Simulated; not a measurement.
# C₃H₉BrClHfN: a spread of methods and bases, part 2 of 2

Gaussian basis; the settings change from run to run. Earlier steps stand in the parts before.

### 7 wPBEh/ANO-RCC-VTZP

Set apart from the defaults: charge +1, multiplicity 2, coordinates scaled by 1.25, high accuracy.

in.yaml reads:

```yaml
crystal:
  periodic: [false, false, false]
  atoms:
    - {symbol: C, position_ang: [1.411034, -1.523504, -0.353600]}
    - {symbol: N, position_ang: [0.676076, 0.071980, -0.788938]}
    - {symbol: C, position_ang: [0.735835, 0.427002, -2.556798]}
    - {symbol: Hf, position_ang: [-0.241315, 1.410730, 1.101592]}
    - {symbol: C, position_ang: [-2.250796, -0.191731, 2.090145]}
    - {symbol: Cl, position_ang: [-1.465606, 3.893550, 0.110657]}
    - {symbol: Br, position_ang: [1.906552, 1.649302, 3.395265]}
    - {symbol: H, position_ang: [0.749656, -2.561169, -0.960617]}
    - {symbol: H, position_ang: [2.732792, -1.580749, -0.716855]}
    - {symbol: H, position_ang: [1.357540, -1.739774, 0.998893]}
    - {symbol: H, position_ang: [0.166495, 1.637508, -2.826975]}
    - {symbol: H, position_ang: [0.061712, -0.528014, -3.276097]}
    - {symbol: H, position_ang: [2.029904, 0.455835, -3.013246]}
    - {symbol: H, position_ang: [-1.822289, -1.458458, 2.384504]}
    - {symbol: H, position_ang: [-2.781671, 0.341708, 3.235918]}
    - {symbol: H, position_ang: [-3.265907, -0.304193, 1.176115]}
basis:
  gaussian: {orbitals: ANO-RCC-VTZP}
total_charge: 1
magnetization: {spin_polarized: true, initial_magnetization: 1}
hamiltonian: {xc: {name: wPBEh}}
accuracy: high
output: {forces: true}
```

Launch:

```console
$ dft run in.yaml --threads 2 --pin off --events-out ev --progress --plain --max-ram 32768MiB --backend cuda --devices 0, --max-vram 18GiB
```

The program printed, cut to the lines that bear on the results:

```text
Functional definition: wPBEh
  name "wPBEh"
  cite "Heyd, Scuseria & Ernzerhof, J. Chem. Phys. 118, 8207 (2003) doi:10.1063/1.1564060"
  cite "Krukau, Vydrov, Izmaylov & Scuseria, J. Chem. Phys. 125, 224106 (2006) doi:10.1063/1.2404663"
  cite "Heyd & Scuseria, J. Chem. Phys. 120, 7274 (2004) doi:10.1063/1.1668634"
  cite "Ernzerhof & Perdew, J. Chem. Phys. 109, 3313 (1998) doi:10.1063/1.476928"
  cite "Perdew, Burke & Ernzerhof, Phys. Rev. Lett. 77, 3865 (1996) doi:10.1103/PhysRevLett.77.3865"
  parent pbe
[...]
8193 factors; integrals over basis functions are off by at most 5.7e-9 eV
255 factors; integrals over basis functions are off by at most 1.2e-9 eV
[...]
mean field -498539.57393146 eV, -18320.9914197209 hartree, gradient 6.4e-8 eV, S^2 0.762697; 5 other end points of the search recorded, 0 dependent functions left out
[...]
Atom 6 at     1.906552     1.649302     3.395265 Å, force    -2.295000    -0.308780    -2.532000 eV/Å
Atom 7 at     0.749656    -2.561169    -0.960617 Å, force     2.012152     3.806737     1.851070 eV/Å
Atom 8 at     2.732792    -1.580749    -0.716855 Å, force    -4.532593     0.576926     1.047906 eV/Å
Atom 9 at     1.357540    -1.739774     0.998893 Å, force    -0.000224     1.101842    -4.502069 eV/Å
Atom 10 at     0.166495     1.637508    -2.826975 Å, force     1.863917    -4.085138     1.347926 eV/Å
Atom 11 at     0.061712    -0.528014    -3.276097 Å, force     2.211493     3.015976     2.826728 eV/Å
Atom 12 at     2.029904     0.455835    -3.013246 Å, force    -4.250263    -0.213280     1.967526 eV/Å
Atom 13 at    -1.822289    -1.458458     2.384504 Å, force    -1.251145     4.224502    -0.992458 eV/Å
Atom 14 at    -2.781671     0.341708     3.235918 Å, force     1.863002    -1.654937    -3.811960 eV/Å
Atom 15 at    -3.265907    -0.304193     1.176115 Å, force     3.402506     0.473421     2.929613 eV/Å
Dipole moment:     0.217617    -1.751658    -1.735153 e Å
```

Wall time 3.7 min (1 × H100 (card shared with other runs) with 2 threads of AMD EPYC 7R13, shared host); peak host memory 3.1 GiB.

Largest force 4.688 eV/Å, ⟨S²⟩ 0.763.

### 8 HSE06/def2-SVP

This run has atoms shaken by 0.15 Å, the search for lower states set to full.

in.yaml reads:

```yaml
crystal:
  periodic: [false, false, false]
  atoms:
    - {symbol: C, position_ang: [1.115510, -1.089917, -0.379431]}
    - {symbol: N, position_ang: [0.421647, 0.012357, -0.555562]}
    - {symbol: C, position_ang: [0.689510, 0.268091, -2.106793]}
    - {symbol: Hf, position_ang: [-0.221732, 1.251398, 0.747868]}
    - {symbol: C, position_ang: [-1.865631, -0.355485, 1.730216]}
    - {symbol: Cl, position_ang: [-1.101629, 3.215707, -0.187738]}
    - {symbol: Br, position_ang: [1.525858, 1.373054, 2.768021]}
    - {symbol: H, position_ang: [0.723976, -2.116247, -0.779711]}
    - {symbol: H, position_ang: [2.110474, -1.208480, -0.263604]}
    - {symbol: H, position_ang: [1.049558, -1.286258, 0.690158]}
    - {symbol: H, position_ang: [0.109601, 1.013940, -2.385066]}
    - {symbol: H, position_ang: [-0.044208, -0.359753, -2.380281]}
    - {symbol: H, position_ang: [1.548894, 0.207213, -2.300142]}
    - {symbol: H, position_ang: [-1.585201, -1.184877, 1.850207]}
    - {symbol: H, position_ang: [-2.111774, 0.122648, 2.858072]}
    - {symbol: H, position_ang: [-2.866065, -0.370572, 1.039313]}
basis:
  gaussian: {orbitals: def2-SVP}
hamiltonian: {xc: {name: HSE06}}
scf: {lower_state_search: full}
output: {forces: true}
```

Launch:

```console
$ dft run in.yaml --threads 2 --pin off --events-out ev --progress --plain --max-ram 32768MiB --backend cpu
```

The program printed, cut to the lines that bear on the results:

```text
Functional definition: HSE06
  name "HSE06"
  cite "Heyd, Scuseria & Ernzerhof, J. Chem. Phys. 118, 8207 (2003) doi:10.1063/1.1564060"
  cite "Krukau, Vydrov, Izmaylov & Scuseria, J. Chem. Phys. 125, 224106 (2006) doi:10.1063/1.2404663"
  cite "Heyd & Scuseria, J. Chem. Phys. 120, 7274 (2004) doi:10.1063/1.1668634"
  cite "Ernzerhof & Perdew, J. Chem. Phys. 109, 3313 (1998) doi:10.1063/1.476928"
  cite "Perdew, Burke & Ernzerhof, Phys. Rev. Lett. 77, 3865 (1996) doi:10.1103/PhysRevLett.77.3865"
  parent pbe
[...]
  # The whole range is PBE's own exchange, as in plane waves. The composition of these papers is wPBEh.
[...]
1825 factors; integrals over basis functions are off by at most 1.4e-3 eV
141 factors; integrals over basis functions are off by at most 3.1e-7 eV
[...]
Atom 6 at     1.525858     1.373054     2.768021 Å, force    -0.845440     0.038070    -1.134442 eV/Å
Atom 7 at     0.723976    -2.116247    -0.779711 Å, force     0.269951     1.687074    -0.066362 eV/Å
Atom 8 at     2.110474    -1.208480    -0.263604 Å, force     4.750646     0.773763    -1.408081 eV/Å
Atom 9 at     1.049558    -1.286258     0.690158 Å, force    -0.769506    -0.816113     1.247924 eV/Å
Atom 10 at     0.109601     1.013940    -2.385066 Å, force    -1.701516     5.514749    -1.484820 eV/Å
Atom 11 at    -0.044208    -0.359753    -2.380281 Å, force    -1.576898    -4.171589    -2.229593 eV/Å
Atom 12 at     1.548894     0.207213    -2.300142 Å, force    13.355316    -1.055971    -3.359378 eV/Å
Atom 13 at    -1.585201    -1.184877     1.850207 Å, force     4.790485   -13.373673     1.775347 eV/Å
Atom 14 at    -2.111774     0.122648     2.858072 Å, force     0.314135    -1.202738    -2.980559 eV/Å
Atom 15 at    -2.866065    -0.370572     1.039313 Å, force     2.146506     0.166884     1.778555 eV/Å
Dipole moment:     0.119972    -0.342649    -0.774353 e Å
```

It took 21 s on 2 threads of AMD EPYC 7R13, shared host.

Largest force 17.326 eV/Å, dipole 4.11 D.

### 9 PBE0/def2-SVPD

This run has atoms shaken by 0.03 Å, D3(BJ) with three-body dispersion.

in.yaml reads:

```yaml
crystal:
  periodic: [false, false, false]
  atoms:
    - {symbol: C, position_ang: [1.084922, -1.192626, -0.272478]}
    - {symbol: N, position_ang: [0.524936, 0.008877, -0.646625]}
    - {symbol: C, position_ang: [0.603279, 0.372180, -2.051607]}
    - {symbol: Hf, position_ang: [-0.161119, 1.124764, 0.900931]}
    - {symbol: C, position_ang: [-1.805476, -0.183515, 1.657466]}
    - {symbol: Cl, position_ang: [-1.219913, 3.132537, 0.055507]}
    - {symbol: Br, position_ang: [1.524053, 1.354463, 2.751811]}
    - {symbol: H, position_ang: [0.602083, -2.012431, -0.813466]}
    - {symbol: H, position_ang: [2.174798, -1.303425, -0.591259]}
    - {symbol: H, position_ang: [1.029450, -1.415532, 0.822133]}
    - {symbol: H, position_ang: [0.133971, 1.298665, -2.229776]}
    - {symbol: H, position_ang: [0.015212, -0.447448, -2.617751]}
    - {symbol: H, position_ang: [1.609319, 0.377969, -2.440890]}
    - {symbol: H, position_ang: [-1.510363, -1.216849, 1.953230]}
    - {symbol: H, position_ang: [-2.283462, 0.285247, 2.589942]}
    - {symbol: H, position_ang: [-2.668777, -0.301939, 0.881055]}
basis:
  gaussian: {orbitals: def2-SVPD}
hamiltonian: {xc: {name: PBE0}, dispersion: d3bjatm}
output: {forces: true}
```

Same command.

The program printed, cut to the lines that bear on the results:

```text
Functional definition: PBE0
  name "PBE0"
  cite "Adamo & Barone, J. Chem. Phys. 110, 6158 (1999) doi:10.1063/1.478522"
  cite "Perdew, Burke & Ernzerhof, Phys. Rev. Lett. 77, 3865 (1996) doi:10.1103/PhysRevLett.77.3865"
  parent pbe
[...]
2472 factors; integrals over basis functions are off by at most 1.1e-3 eV
[...]
mean field -88594.83679516 eV, -3255.8002004850 hartree, gradient 5.1e-5 eV, S^2 0.000000; 0 other end points of the search recorded, 0 dependent functions left out
[...]
reference -88594.83684715 eV, -3255.8002023954 hartree; 49, 49 occupied and 206, 206 virtual orbitals, 2472 factors
Total energy: -88595.24806412 eV, -3255.8153143405 hartree
Atom 0 at     1.084922    -1.192626    -0.272478 Å, force     1.974774    -2.258225    -0.075450 eV/Å
Atom 1 at     0.524936     0.008877    -0.646625 Å, force    -0.599168     3.201029     0.214571 eV/Å
[...]
Atom 6 at     1.524053     1.354463     2.751811 Å, force     0.093421    -0.039600     0.073435 eV/Å
Atom 7 at     0.602083    -2.012431    -0.813466 Å, force    -0.369815    -0.578950     0.068382 eV/Å
Atom 8 at     2.174798    -1.303425    -0.591259 Å, force    -0.698916     0.298658     0.527847 eV/Å
Atom 9 at     1.029450    -1.415532     0.822133 Å, force    -0.029405     0.207141    -0.444681 eV/Å
Atom 10 at     0.133971     1.298665    -2.229776 Å, force    -0.691875     1.459056    -0.282378 eV/Å
Atom 11 at     0.015212    -0.447448    -2.617751 Å, force     0.766860     1.125736     0.321684 eV/Å
Atom 12 at     1.609319     0.377969    -2.440890 Å, force     0.843389     0.022355    -0.131130 eV/Å
Atom 13 at    -1.510363    -1.216849     1.953230 Å, force    -0.008495     0.356703    -0.146514 eV/Å
Atom 14 at    -2.283462     0.285247     2.589942 Å, force     0.512340    -0.450745    -0.992029 eV/Å
Atom 15 at    -2.668777    -0.301939     0.881055 Å, force     1.338991     0.249955     1.075260 eV/Å
Dipole moment:     0.117296    -0.484892    -0.386844 e Å
```

Run time: 20 s. Hardware: 2 threads of AMD EPYC 7R13, shared host; peak memory 1.2 GiB.

Largest force 3.389 eV/Å, dipole 3.03 D.

### 10 All runs side by side

| level | charge | multiplicity | geometry | functions | energy (eV) | time |
| --- | --- | --- | --- | --- | --- | --- |
| B3LYP5/def2-TZVP | 0 | 1 | relaxed | 303 | -88623.049 | 3.9 s |
| HF/def2-TZVPP | 0 | 1 | relaxed | 396 | -88517.990 | 4 s |
| PBE0-DH/def2-mTZVPP | 0 | 1 | scaled | 225 | -88602.661 | 44 s |
| r2SCAN0/def2-SVP | 0 | 1 | relaxed | 183 | -88608.029 | 10 s |
| B3LYP/def2-TZVP | 0 | 3 | relaxed | 303 | -88628.756 | 13 s |
| wPBEh/ANO-RCC-VTZP | 1 | 2 | scaled | 427 | -498539.574 | 3.7 min |
| HSE06/def2-SVP | 0 | 1 | shaken | 183 | -88587.891 | 21 s |
| PBE0/def2-SVPD | 0 | 1 | shaken | 255 | -88595.248 | 20 s |

### 11 Results

This closing draws on all 2 parts.

| quantity | value |
| --- | --- |
| runs | 8 |
| quickest | B3LYP5/def2-TZVP, 3.9 s |
| slowest | wPBEh/ANO-RCC-VTZP, 3.7 min |
| spread of total energies, same state and geometry | 105.1 eV |
| dipole, same state and geometry | 2.92 to 3.34 D |

What this shows: wPBEh/ANO-RCC-VTZP took 57 times as long as B3LYP5/def2-TZVP. The jobs differ in tasks and options as well as level. Total energies at one charge and spin differ by 105 eV between levels, so only differences within one level mean anything. At the PBE0-D4/def2-TZVP geometry and in the same state, runs without warnings or point charges leave forces up to 0.71 eV/Å (HF/def2-TZVPP), against 17.3 eV/Å where the atoms were moved.
